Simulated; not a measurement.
# Cr2B3: a relaxation, part 3 of 4

Aim: relax the cell and atoms of Cr2B3.

DFT PBEsol, scalar-relativistic, plane waves, PAW. The steps go on from the part before.

### 4 The relaxation

input.yaml

```yaml
crystal:
  lattice:
    - [1.44542484, -9.0109527715, 0.0]
    - [1.44542484, 9.0109527715, 0.0]
    - [0.0, 0.0, 2.9359389319]
  atoms:
    - { symbol: Cr, position: [0.2971114741, 0.7028885259, 0.75] }
    - { symbol: Cr, position: [0.7028885259, 0.2971114741, 0.25] }
    - { symbol: Cr, position: [0.5718946256, 0.4281053744, 0.75] }
    - { symbol: Cr, position: [0.4281053744, 0.5718946256, 0.25] }
    - { symbol: B, position: [0.9764820399, 0.0235179601, 0.75] }
    - { symbol: B, position: [0.0235179601, 0.9764820399, 0.25] }
    - { symbol: B, position: [0.1730323848, 0.8269676152, 0.75] }
    - { symbol: B, position: [0.8269676152, 0.1730323848, 0.25] }
    - { symbol: B, position: [0.8811867841, 0.1188132159, 0.75] }
    - { symbol: B, position: [0.1188132159, 0.8811867841, 0.25] }
basis:
  ecutwfc: 420
kpoints:
  mp_grid: { grid: [12, 12, 12] }
hamiltonian:
  xc: pbesol
scf:
  occupations: { method: gaussian, width: 0.1 }
output:
  forces: true
  stress: true
  eigenvalues: true
relax:
  adjacent_minimum: "off"
  f_tol: 0.005
  max_steps: 80
  cell: { stress_tol: 0.05 }
```

On the command line:

```
> dft run input.yaml --threads 2 --pin off --max-ram 5120MiB --backend cpu --events-out ev --progress --plain --runs-dir out
```

Log:

```text
Warning: RAYON_NUM_THREADS=2 ignored (pool sized by the plan → 2); use --threads N
basis.fft_grid_basis auto: the FFT boxes are laid along the combinations [[1, 1, 0], [0, 1, 0], [0, 0, 1]] of the cell's own vectors, 2.891, 9.126 and 2.936 Å long. The dense box has 20×64×20 points. Along the cell's own vectors, as sized, it would have 64×64×20, 3.20 times as many. Of the 8 symmetry operations that the crystal satisfies within crystal.symmetry.tolerance (time reversal apart; of a slab, those that keep its plane) the dense box along the cell's own vectors carries 8, and the one as laid loses 4 of those. basis.fft_grid_basis: typed keeps the cell's own vectors: state it where this run's energies or levels are differenced outside the engine with another run's, or held beside a run that keeps those vectors.
Engine: dft, aarch64-unknown-linux-gnu
Pseudopotentials: kind: paw
Pseudopotential: Cr, paw, valence charge 14, recommended cutoff 420 eV (normal), Cr.paw
Pseudopotential: B, paw, valence charge 3, recommended cutoff 420 eV (normal), B.paw
Functional definition: PBEsol
  exchange = pbesol_x
  correlation = pbesol_c
Crystal: 10 atoms, lattice volume = 76.479 Å³
Basis set: ecut = 420 eV, 1459 PW (Γ), FFT grids on a1+a2, a2, a3, exchange–correlation on 40×128×40 points (8 copies of the dense FFT grid, shifted against one another)
Bands: 47, of which v1, the nominal top of the filled ones, is band 37 counted from 1 (36 counted from 0)
Symmetry: 8 space group operations
Space group: Cmcm (ITA 63), of the structure as read, at distance tolerance 4.2e-5 Å
k-points: 301 of 1728
Non-local potential: Cr, projectors of the file, l = 0: 3, l = 1: 2, l = 2: 3, l = 3: 1
Non-local potential: B, projectors of the file, l = 0: 2, l = 1: 2, l = 2: 1
PAW form: soft (Blöchl's): semilocal exchange-correlation on the pseudo side does not see the compensation charge
PAW frozen core: Cr, regenerated for the run's functional, and the local potential with it (the file was generated under x = pbe(κ = 0.804, μ = 0.2195149727645171), c = pbe(β = 0.06672455060314922))
PAW frozen core: B, regenerated for the run's functional, and the local potential with it (the file was generated under x = pbe(κ = 0.804, μ = 0.2195149727645171), c = pbe(β = 0.06672455060314922))
PAW one-centre angular grid: Cr, 590 points (default); XC on 64 Gauss nodes
PAW one-centre angular grid: B, 110 points (default); XC on 64 Gauss nodes
Initial density: superposition of atomic densities (neutral atoms: chi_scale 0, normalization atom), corrected by the library's trained network
Initial wavefunctions: pseudopotential atomic-orbital guess
Functional: x = pbesol(κ = 0.804, μ = 0.12345679012345678), c = pbesol(β = 0.046)
SCF iter   1: F=—  HF=-14317.651378 eV  |F-HF|=—  |Δ(HF+E_count)|=         —  Δρ=1.53e-2  dr2=5.17e-1  ethr=1.77e-3  ⟨swp⟩=5.9  Hψ=52081  notcnv=0
preconditioner: auto → Kerker (q_TF=auto, 2.713 Å⁻¹)  [metal: Δε(μ)=0.002 eV  Ē_g=6.639 eV  σ=0.100 eV  W_gap=0.01  n_scr=24 (ndim 8)  ℏωp=27.5 eV  f_vac=0.000  D(μ)=6.09/eV (n_scr^D=68)]
SCF iter   2: F=—  HF=-14317.634668 eV  |F-HF|=—  |Δ(HF+E_count)|=   1.67e-2  Δρ=6.19e-3  dr2=1.35e-1  ethr=6.99e-4  ⟨swp⟩=2.0  Hψ=18644  notcnv=0  defer=600
SCF iter   3: F=—  HF=-14317.629643 eV  |F-HF|=—  |Δ(HF+E_count)|=   5.02e-3  Δρ=1.37e-3  dr2=1.33e-2  ethr=1.82e-4  ⟨swp⟩=1.0  Hψ=13524  notcnv=0  defer=600
SCF iter   4: F=—  HF=-14317.628788 eV  |F-HF|=—  |Δ(HF+E_count)|=   8.55e-4  Δρ=4.21e-4  dr2=7.79e-4  ethr=1.80e-5  ⟨swp⟩=1.0  Hψ=13527  notcnv=0  defer=600
SCF iter   5: F=—  HF=-14317.628718 eV  |F-HF|=—  |Δ(HF+E_count)|=   6.98e-5  Δρ=1.83e-4  dr2=3.28e-5  ethr=1.05e-6  ⟨swp⟩=2.1  Hψ=16406  notcnv=0  defer=600
SCF iter   6: F=—  HF=-14317.628835 eV  |F-HF|=—  |Δ(HF+E_count)|=   1.16e-4  Δρ=8.10e-5  dr2=1.83e-5  ethr=4.44e-8  ⟨swp⟩=2.0  Hψ=18538  notcnv=0  defer=600
SCF iter   7: F=—  HF=-14317.628834 eV  |F-HF|=—  |Δ(HF+E_count)|=   7.53e-7  Δρ=1.65e-5  dr2=2.09e-7  ethr=2.47e-8  ⟨swp⟩=1.0  Hψ=13526  notcnv=0  defer=600
SCF iter   8: F=-14317.628834 eV  HF=-14317.628834 eV  |F-HF|=4.27e-8  |Δ(HF+E_count)|=   4.25e-8  Δρ=6.06e-6  dr2=5.29e-8  ethr=1.35e-10  ⟨swp⟩=8.5  Hψ=49081  notcnv=0
SCF 1 converged in 8 iterations: F = -14317.628834 eV  dr2 = 5.29e-8
relax step   1: F+E_penalty+E_count = -14317.62883401 eV  Δ(F+E_penalty+E_count) = +0.000e0 eV  max|allowed force component| = 7.568e-2 eV/Å  Δτ_max = 0.0000 Å  P = -0.089 GPa  Ω = 76.479 Å³  (8 SCF iters, dr2 threshold 1.00e-7 eV, accepted)
Crystal: 10 atoms, lattice volume = 76.470 Å³
Initial density: handed on by an earlier stage of this run
Initial wavefunctions: those handed on with the density
iter 1 solved again at ethr=6.86e-7 eV; its pass at ethr=3.10e-3 eV (dr2=5.07e-4 eV) is discarded
SCF iter   1: F=—  HF=-14317.629947 eV  |F-HF|=—  |Δ(HF+E_count)|=         —  Δρ=5.25e-4  dr2=5.05e-4  ethr=6.86e-7  ⟨swp⟩=2.0  Hψ=53653  notcnv=0
preconditioner: auto → Kerker (q_TF=auto, 2.713 Å⁻¹)  [metal: Δε(μ)=0.001 eV  Ē_g=6.618 eV  σ=0.100 eV  W_gap=0.01  n_scr=24 (ndim 8)  ℏωp=27.5 eV  f_vac=0.000  D(μ)=6.29/eV (n_scr^D=72)]
SCF iter   2: F=—  HF=-14317.630037 eV  |F-HF|=—  |Δ(HF+E_count)|=   8.91e-5  Δρ=2.67e-4  dr2=1.57e-4  ethr=6.83e-7  ⟨swp⟩=1.0  Hψ=14147  notcnv=0
SCF iter   3: F=—  HF=-14317.630025 eV  |F-HF|=—  |Δ(HF+E_count)|=   1.18e-5  Δρ=5.60e-5  dr2=1.11e-5  ethr=2.13e-7  ⟨swp⟩=1.0  Hψ=14147  notcnv=0
iter 4 did not close the SCF: its close was put off for the readings that it lacked (scf_convergence_deferred on its scf_iter line)
SCF iter   4: F=-14317.630023 eV  HF=-14317.630024 eV  |F-HF|=7.01e-7  |Δ(HF+E_count)|=   7.33e-7  Δρ=1.84e-5  dr2=7.62e-7  ethr=1.50e-8  ⟨swp⟩=1.0  Hψ=14148  notcnv=0
iter 5 did not close the SCF: its close was put off for the readings that it lacked (scf_convergence_deferred on its scf_iter line)
SCF iter   5: F=-14317.630024 eV  HF=-14317.630024 eV  |F-HF|=3.59e-8  |Δ(HF+E_count)|=   7.82e-8  Δρ=6.89e-6  dr2=4.03e-8  ethr=1.03e-9  ⟨swp⟩=2.0  Hψ=17355  notcnv=0
SCF iter   6: F=-14317.630024 eV  HF=-14317.630024 eV  |F-HF|=2.53e-8  |Δ(HF+E_count)|=   9.56e-9  Δρ=2.75e-6  dr2=2.61e-8  ethr=5.44e-11  ⟨swp⟩=1.3  Hψ=37849  notcnv=0
SCF 2 converged in 6 iterations: F = -14317.630024 eV  dr2 = 2.61e-8
relax step   2: F+E_penalty+E_count = -14317.63002387 eV  Δ(F+E_penalty+E_count) = -1.190e-3 eV  max|allowed force component| = 4.333e-2 eV/Å  Δτ_max = 0.0018 Å  P = -0.030 GPa  Ω = 76.470 Å³  energy of the carried Pulay correction = +1.403e-5 eV  (6 SCF iters, dr2 threshold 1.00e-6 eV, accepted)
Crystal: 10 atoms, lattice volume = 76.467 Å³
iter 1 solved again at ethr=2.97e-7 eV; its pass at ethr=3.10e-3 eV (dr2=2.20e-4 eV) is discarded
SCF iter   1: F=—  HF=-14317.630206 eV  |F-HF|=—  |Δ(HF+E_count)|=         —  Δρ=3.47e-4  dr2=2.20e-4  ethr=2.97e-7  ⟨swp⟩=2.0  Hψ=53198  notcnv=0
preconditioner: auto → Kerker (q_TF=auto, 2.713 Å⁻¹)  [metal: Δε(μ)=0.001 eV  Ē_g=6.617 eV  σ=0.100 eV  W_gap=0.01  n_scr=24 (ndim 8)  ℏωp=27.5 eV  f_vac=0.000  D(μ)=6.28/eV (n_scr^D=72)]
SCF iter   2: F=—  HF=-14317.630305 eV  |F-HF|=—  |Δ(HF+E_count)|=   9.84e-5  Δρ=1.93e-4  dr2=8.04e-5  ethr=2.97e-7  ⟨swp⟩=1.0  Hψ=14147  notcnv=0
SCF iter   3: F=—  HF=-14317.630296 eV  |F-HF|=—  |Δ(HF+E_count)|=   8.74e-6  Δρ=2.62e-5  dr2=3.21e-6  ethr=1.09e-7  ⟨swp⟩=1.1  Hψ=14176  notcnv=0
iter 4 did not close the SCF: its close was put off for the readings that it lacked (scf_convergence_deferred on its scf_iter line)
SCF iter   4: F=-14317.630295 eV  HF=-14317.630296 eV  |F-HF|=2.16e-7  |Δ(HF+E_count)|=   1.90e-7  Δρ=1.14e-5  dr2=2.36e-7  ethr=4.34e-9  ⟨swp⟩=1.1  Hψ=14186  notcnv=0
iter 5 did not close the SCF: its close was put off for the readings that it lacked (scf_convergence_deferred on its scf_iter line)
SCF iter   5: F=-14317.630296 eV  HF=-14317.630296 eV  |F-HF|=3.38e-8  |Δ(HF+E_count)|=   2.18e-8  Δρ=5.09e-6  dr2=3.42e-8  ethr=3.19e-10  ⟨swp⟩=2.0  Hψ=17709  notcnv=0
SCF iter   6: F=-14317.630296 eV  HF=-14317.630296 eV  |F-HF|=8.81e-9  |Δ(HF+E_count)|=   5.78e-9  Δρ=1.62e-6  dr2=9.17e-9  ethr=4.62e-11  ⟨swp⟩=2.1  Hψ=36268  notcnv=0
SCF 3 converged in 6 iterations: F = -14317.630296 eV  dr2 = 9.17e-9
relax step   3: F+E_penalty+E_count = -14317.63029565 eV  Δ(F+E_penalty+E_count) = -2.718e-4 eV  max|allowed force component| = 1.014e-2 eV/Å  Δτ_max = 0.0017 Å  P = -0.007 GPa  Ω = 76.467 Å³  energy of the carried Pulay correction = +1.849e-5 eV  (6 SCF iters, dr2 threshold 4.21e-7 eV, accepted)
Crystal: 10 atoms, lattice volume = 76.463 Å³
iter 1 solved again at ethr=2.94e-8 eV; its pass at ethr=3.10e-3 eV (dr2=2.18e-5 eV) is discarded
SCF iter   1: F=—  HF=-14317.630201 eV  |F-HF|=—  |Δ(HF+E_count)|=         —  Δρ=1.39e-4  dr2=2.21e-5  ethr=2.94e-8  ⟨swp⟩=2.0  Hψ=50628  notcnv=0
preconditioner: auto → Kerker (q_TF=auto, 2.713 Å⁻¹)  [metal: Δε(μ)=0.001 eV  Ē_g=6.618 eV  σ=0.100 eV  W_gap=0.00  n_scr=24 (ndim 8)  ℏωp=27.5 eV  f_vac=0.000  D(μ)=6.29/eV (n_scr^D=72)]
SCF iter   2: F=—  HF=-14317.630323 eV  |F-HF|=—  |Δ(HF+E_count)|=   1.22e-4  Δρ=7.26e-5  dr2=6.81e-6  ethr=2.94e-8  ⟨swp⟩=1.0  Hψ=14147  notcnv=0
SCF iter   3: F=—  HF=-14317.630314 eV  |F-HF|=—  |Δ(HF+E_count)|=   9.60e-6  Δρ=1.41e-5  dr2=3.44e-7  ethr=9.20e-9  ⟨swp⟩=2.0  Hψ=18984  notcnv=0
SCF iter   4: F=—  HF=-14317.630314 eV  |F-HF|=—  |Δ(HF+E_count)|=   7.67e-8  Δρ=4.02e-6  dr2=1.23e-8  ethr=4.64e-10  ⟨swp⟩=2.0  Hψ=19702  notcnv=0
iter 5 did not close the SCF: its close was put off for the readings that it lacked (scf_convergence_deferred on its scf_iter line)
SCF iter   5: F=-14317.630314 eV  HF=-14317.630314 eV  |F-HF|=1.08e-9  |Δ(HF+E_count)|=   2.34e-9  Δρ=1.34e-6  dr2=1.18e-9  ethr=1.67e-11  ⟨swp⟩=2.0  Hψ=18865  notcnv=0
SCF iter   6: F=-14317.630314 eV  HF=-14317.630314 eV  |F-HF|=1.22e-10  |Δ(HF+E_count)|=  3.26e-10  Δρ=3.83e-7  dr2=1.38e-10  ethr=1.59e-12  ⟨swp⟩=1.5  Hψ=43027  notcnv=0
SCF 4 converged in 6 iterations: F = -14317.630314 eV  dr2 = 1.38e-10
relax step   4: F+E_penalty+E_count = -14317.63031355 eV  Δ(F+E_penalty+E_count) = -1.790e-5 eV  max|allowed force component| = 2.349e-3 eV/Å  Δτ_max = 0.0010 Å  P = +0.006 GPa  Ω = 76.463 Å³  energy of the carried Pulay correction = +2.414e-5 eV  (6 SCF iters, dr2 threshold 6.42e-9 eV, accepted)
Initial wavefunctions: pseudopotential atomic-orbital guess (no wavefunctions were taken with the density)
iter 1 solved again at ethr=3.22e-8 eV; its pass at ethr=3.10e-3 eV (dr2=2.39e-5 eV) is discarded
SCF iter   1: F=—  HF=-14317.630166 eV  |F-HF|=—  |Δ(HF+E_count)|=         —  Δρ=3.60e-5  dr2=2.50e-8  ethr=3.22e-8  ⟨swp⟩=3.2  Hψ=84928  notcnv=0
preconditioner: auto → Kerker (q_TF=auto, 2.713 Å⁻¹)  [metal: Δε(μ)=0.000 eV  Ē_g=6.618 eV  σ=0.100 eV  W_gap=0.00  n_scr=24 (ndim 8)  ℏωp=27.5 eV  f_vac=0.000  D(μ)=6.29/eV (n_scr^D=72)]
SCF iter   2: F=—  HF=-14317.630282 eV  |F-HF|=—  |Δ(HF+E_count)|=   1.16e-4  Δρ=1.83e-5  dr2=6.64e-9  ethr=3.38e-11  ⟨swp⟩=2.1  Hψ=25421  notcnv=0
SCF iter   3: F=—  HF=-14317.630282 eV  |F-HF|=—  |Δ(HF+E_count)|=   1.99e-8  Δρ=1.32e-6  dr2=2.40e-10  ethr=8.97e-12  ⟨swp⟩=1.0  Hψ=14147  notcnv=0
iter 4 did not close the SCF: its close was put off for the readings that it lacked (scf_convergence_deferred on its scf_iter line)
SCF iter   4: F=-14317.630282 eV  HF=-14317.630282 eV  |F-HF|=1.64e-11  |Δ(HF+E_count)|=  8.73e-11  Δρ=1.90e-7  dr2=2.35e-11  ethr=1.00e-12  ⟨swp⟩=1.0  Hψ=14149  notcnv=0
iter 5 did not close the SCF: its close was put off for the readings that it lacked (scf_convergence_deferred on its scf_iter line)
SCF iter   5: F=-14317.630282 eV  HF=-14317.630282 eV  |F-HF|=1.27e-11  |Δ(HF+E_count)|=    0.00e0  Δρ=7.36e-8  dr2=6.16e-12  ethr=1.00e-12  ⟨swp⟩=1.0  Hψ=14147  notcnv=0
iter 6 did not close the SCF: its close was put off for the readings that it lacked (scf_convergence_deferred on its scf_iter line)
SCF iter   6: F=-14317.630282 eV  HF=-14317.630282 eV  |F-HF|=1.82e-12  |Δ(HF+E_count)|=  1.82e-12  Δρ=1.28e-8  dr2=3.39e-13  ethr=1.00e-12  ⟨swp⟩=1.0  Hψ=14147  notcnv=0
iter 7 did not close the SCF: its close was put off for the readings that it lacked (scf_convergence_deferred on its scf_iter line)
SCF iter   7: F=-14317.630282 eV  HF=-14317.630282 eV  |F-HF|=1.82e-12  |Δ(HF+E_count)|=    0.00e0  Δρ=4.72e-9  dr2=5.29e-14  ethr=1.00e-12  ⟨swp⟩=1.0  Hψ=14147  notcnv=0
SCF iter   8: F=-14317.630282 eV  HF=-14317.630282 eV  |F-HF|=3.64e-12  |Δ(HF+E_count)|=  1.82e-12  Δρ=1.45e-9  dr2=6.18e-15  ethr=1.00e-12  ⟨swp⟩=1.4  Hψ=30543  notcnv=0
SCF 5 converged in 8 iterations: F = -14317.630282 eV  dr2 = 6.18e-15
relax step   5: F+E_penalty+E_count = -14317.63028219 eV  Δ(F+E_penalty+E_count) = +3.136e-5 eV  max|allowed force component| = 2.336e-3 eV/Å  Δτ_max = 0.0000 Å  P = +0.006 GPa  Ω = 76.463 Å³  stress off target by 1.20e-2 GPa  SCF on the basis re-selected at this cell (its energy is not comparable with the rows above)  (8 SCF iters)
basis re-selected at this cell: Δ(F+E_penalty+E_count) = +3.136e-5 eV, ΔP = -0.000 GPa vs the last step (what re-selecting the basis moved, of the pressure what is left beyond the Pulay correction that the steps carried, after the strain that the cell walked since its last selection, with what the two solves' SCF thresholds leave and, on support functions, any second-order correction that the steps lacked; it is no measure of the basis error at this ecutwfc). This SCF's stress stands 1.20e-2 GPa from its target on what of the cell is left free (relax.cell.stress_tol is 5.00e-2 GPa) and its largest allowed force component is 2.34e-3 eV/Å (relax.f_tol is 5.00e-3 eV/Å): within both
SCF converged after 8 iterations
Free energy (F): -14317.630282 eV
Harris-Foulkes:  -14317.630282 eV  (|F-HF|=3.64e-12)
Internal energy: -14317.598857 eV  (E = F + TS)
E sigma→0 (E₀):  -14317.614570 eV
Entropy (-TS):   -0.031425 eV (-3.143 meV/atom)
Fermi energy:    18.221799 eV
--- Per-component energies (eV) ---
  E_band       = -489.894402
  E_kinetic    = 1692.222660
  E_local      = -5507.723028  (includes V_loc(G=0)·N_el)
  E_nonlocal   = 388.947671
  E_hartree    = 2433.434736
  E_xc         = -758.903027
  E_vxc        = -955.443628  (∫ρ·V_xc dr)
  E_paw        = -5123.572942  (= ΣΔE_a)
  E_vpaw       = -974.768882  (= ΣTr[D̂ρ^β])
  E_aug_tail   = 0.001335  (compensation charges beyond the density's cutoff)
  E_ewald      = -7442.734526
  E_core_change = 0.728264  (= ΣΔE_core)
  E_smearing   = -0.031425  (= −TS)
  E_closure    = -0.000000  (closes the sum)
  Σ components = -14317.630282   (vs F -14317.630282, Δ=0.00e0)
--- Forces (eV/Å), atoms counted from 1 ---
  atom   1  Cr    -0.00000000     0.00233575     0.00000000
  atom   2  Cr    -0.00000000    -0.00233575     0.00000000
  atom   3  Cr     0.00000000     0.00176872     0.00000000
  atom   4  Cr     0.00000000    -0.00176872     0.00000000
  atom   5  B     -0.00000000    -0.00219309     0.00000000
  atom   6  B     -0.00000000     0.00219309     0.00000000
  atom   7  B      0.00000000    -0.00208406     0.00000000
  atom   8  B      0.00000000     0.00208406     0.00000000
  atom   9  B      0.00000000    -0.00096992     0.00000000
  atom  10  B      0.00000000     0.00096992     0.00000000
  max |Σ_I F_I| component: 8.67e-18 eV/Å
--- Stress (GPa, compression-positive) ---
        0.006890       0.000000       0.000000
        0.000000       0.011982       0.000000
        0.000000       0.000000      -0.000012
  P = ⅓ Tr σ = 0.0063 GPa (0.063 kbar)
--- Band table (eV; the first three rows and the last of 301) ---
  k-point 0: bands = ["-53.8193", "-53.8089", "-53.4961", "-53.4215", "-25.3663", "-25.3625", "-25.3531", "-25.2661", "-25.2305", "-25.2088", "-25.0588", "-24.9988", "-24.9566", "-24.9216", "-24.8135", "-24.7924", "3.2973", "4.7341", "5.8959", "8.6290", "10.5042", "13.2847", "13.7650", "13.8268", "14.2465", "14.2882", "14.3882", "14.4039", "14.6117", "14.7135", "14.8670", "15.3659", "15.8017", "17.6256", "17.6537", "17.6984", "17.8294", "17.9423", "18.2413", "18.5971", "18.6489", "19.0178", "19.8529", "19.8581", "19.9840", "20.1093", "20.2429"]
  k-point 1: bands = ["-53.8182", "-53.8082", "-53.4940", "-53.4220", "-25.3650", "-25.3589", "-25.3523", "-25.2698", "-25.2378", "-25.2206", "-25.0555", "-25.0005", "-24.9679", "-24.9229", "-24.8191", "-24.7899", "3.4018", "4.8305", "5.9868", "8.7201", "10.5821", "13.0093", "13.2570", "13.3198", "13.8067", "14.1738", "14.4502", "14.6935", "14.8000", "14.8741", "15.2364", "15.3101", "16.0958", "17.4076", "17.4730", "17.5665", "17.7934", "18.0767", "18.1081", "18.4709", "18.6563", "18.9687", "19.6589", "19.8865", "19.9884", "20.2051", "20.4077"]
  k-point 2: bands = ["-53.8153", "-53.8064", "-53.4881", "-53.4235", "-25.3613", "-25.3499", "-25.3491", "-25.2858", "-25.2519", "-25.2513", "-25.0460", "-25.0090", "-24.9961", "-24.9270", "-24.8309", "-24.7862", "3.7115", "5.1156", "6.2545", "8.9782", "10.8039", "11.7997", "12.3286", "12.7065", "13.7204", "14.2254", "14.5713", "14.8275", "14.8380", "14.8693", "14.9489", "16.1286", "16.4916", "16.8508", "17.1531", "17.2495", "17.7254", "17.9424", "18.3060", "18.3334", "18.6972", "18.8335", "19.2776", "19.5151", "20.0131", "20.3471", "21.2292"]
  k-point 300: bands = ["-53.8010", "-53.8010", "-53.4468", "-53.4468", "-25.3820", "-25.3820", "-25.3433", "-25.3433", "-25.2906", "-25.2906", "-25.0867", "-25.0867", "-24.9753", "-24.9753", "-24.8153", "-24.8153", "6.7548", "6.7548", "7.6860", "7.6860", "9.0779", "9.0779", "11.3846", "11.3846", "13.8646", "13.8646", "14.2550", "14.2550", "14.6651", "14.6651", "15.1956", "15.1956", "16.5444", "16.5444", "16.8805", "16.8805", "18.2215", "18.2215", "18.3186", "18.3186", "18.7308", "18.7308", "19.2835", "19.2835", "19.6233", "19.6233", "23.1220"]
--- Relaxed structure (4 steps of the walk, 4 accepted, 1 SCFs on fresh bases) ---
  F+E_penalty+E_count = -14317.63028219 eV   max|allowed force component| = 2.336e-3 eV/Å   (the final SCF, on the basis selected at the relaxed cell)
  cell:  # Å, volume = 76.4627 Å³
    - [1.4469560473700285, -9.021269750665596, -6.558293798942425e-34]
    - [1.4469560473700285, 9.021269750665596, -6.558293798942425e-34]
    - [-1.3321164930796487e-33, -1.1126293364648518e-86, 2.9288448589684686]
  atoms:
    - { symbol: Cr, position: [0.2969950456687055, 0.7030049543312944, 0.7499999999999999] }
    - { symbol: Cr, position: [0.7030049543312944, 0.2969950456687055, 0.24999999999999997] }
    - { symbol: Cr, position: [0.5718762656023957, 0.42812373439760426, 0.7499999999999999] }
    - { symbol: Cr, position: [0.42812373439760426, 0.5718762656023957, 0.24999999999999997] }
    - { symbol: B, position: [0.9763164569662105, 0.0236835430337895, 0.7499999999999999] }
    - { symbol: B, position: [0.0236835430337895, 0.9763164569662105, 0.24999999999999997] }
    - { symbol: B, position: [0.17296317018897245, 0.8270368298110274, 0.7499999999999999] }
    - { symbol: B, position: [0.8270368298110274, 0.17296317018897245, 0.24999999999999997] }
    - { symbol: B, position: [0.88097455290534, 0.11902544709465979, 0.7499999999999999] }
    - { symbol: B, position: [0.11902544709465979, 0.88097455290534, 0.24999999999999997] }
```

Wall time 2.7 min (2 threads of Arm Neoverse V1, shared host); peak memory 0.98 GiB.

Step by step:

```
step  energy from step 1 (eV/cell)  largest force component (eV/Å)  pressure (GPa)  volume (Å³)
   1                        0.0000                          0.0757           -0.09        76.48
   2                       -0.0012                          0.0433           -0.03        76.47
   3                       -0.0015                          0.0101           -0.01        76.47
   4                       -0.0015                          0.0023            0.01        76.46
   5                       -0.0014                          0.0023            0.01        76.46
```

Step 1 is the start. Step 5 repeats the geometry before it on a plane-wave basis chosen anew for that cell, so its energy need not be comparable with the rows above.

Lengths and angles in the start's conventional setting:

|  | before | after | change |
| --- | --- | --- | --- |
| a (Å) | 2.891 | 2.894 | +0.1 % |
| b (Å) | 18.022 | 18.043 | +0.1 % |
| c (Å) | 2.936 | 2.929 | -0.2 % |
| volume (Å³/atom) | 7.65 | 7.65 | 0.0 % |
| shortest distance (Å) | 1.695 | 1.696 | 0.0 % |
| space group (0.01 Å) | Cmcm | Cmcm | same |

Forces and stress were held to the start's 8 operations: a distortion of lower symmetry was not tested.

[end of part 3 of 4]
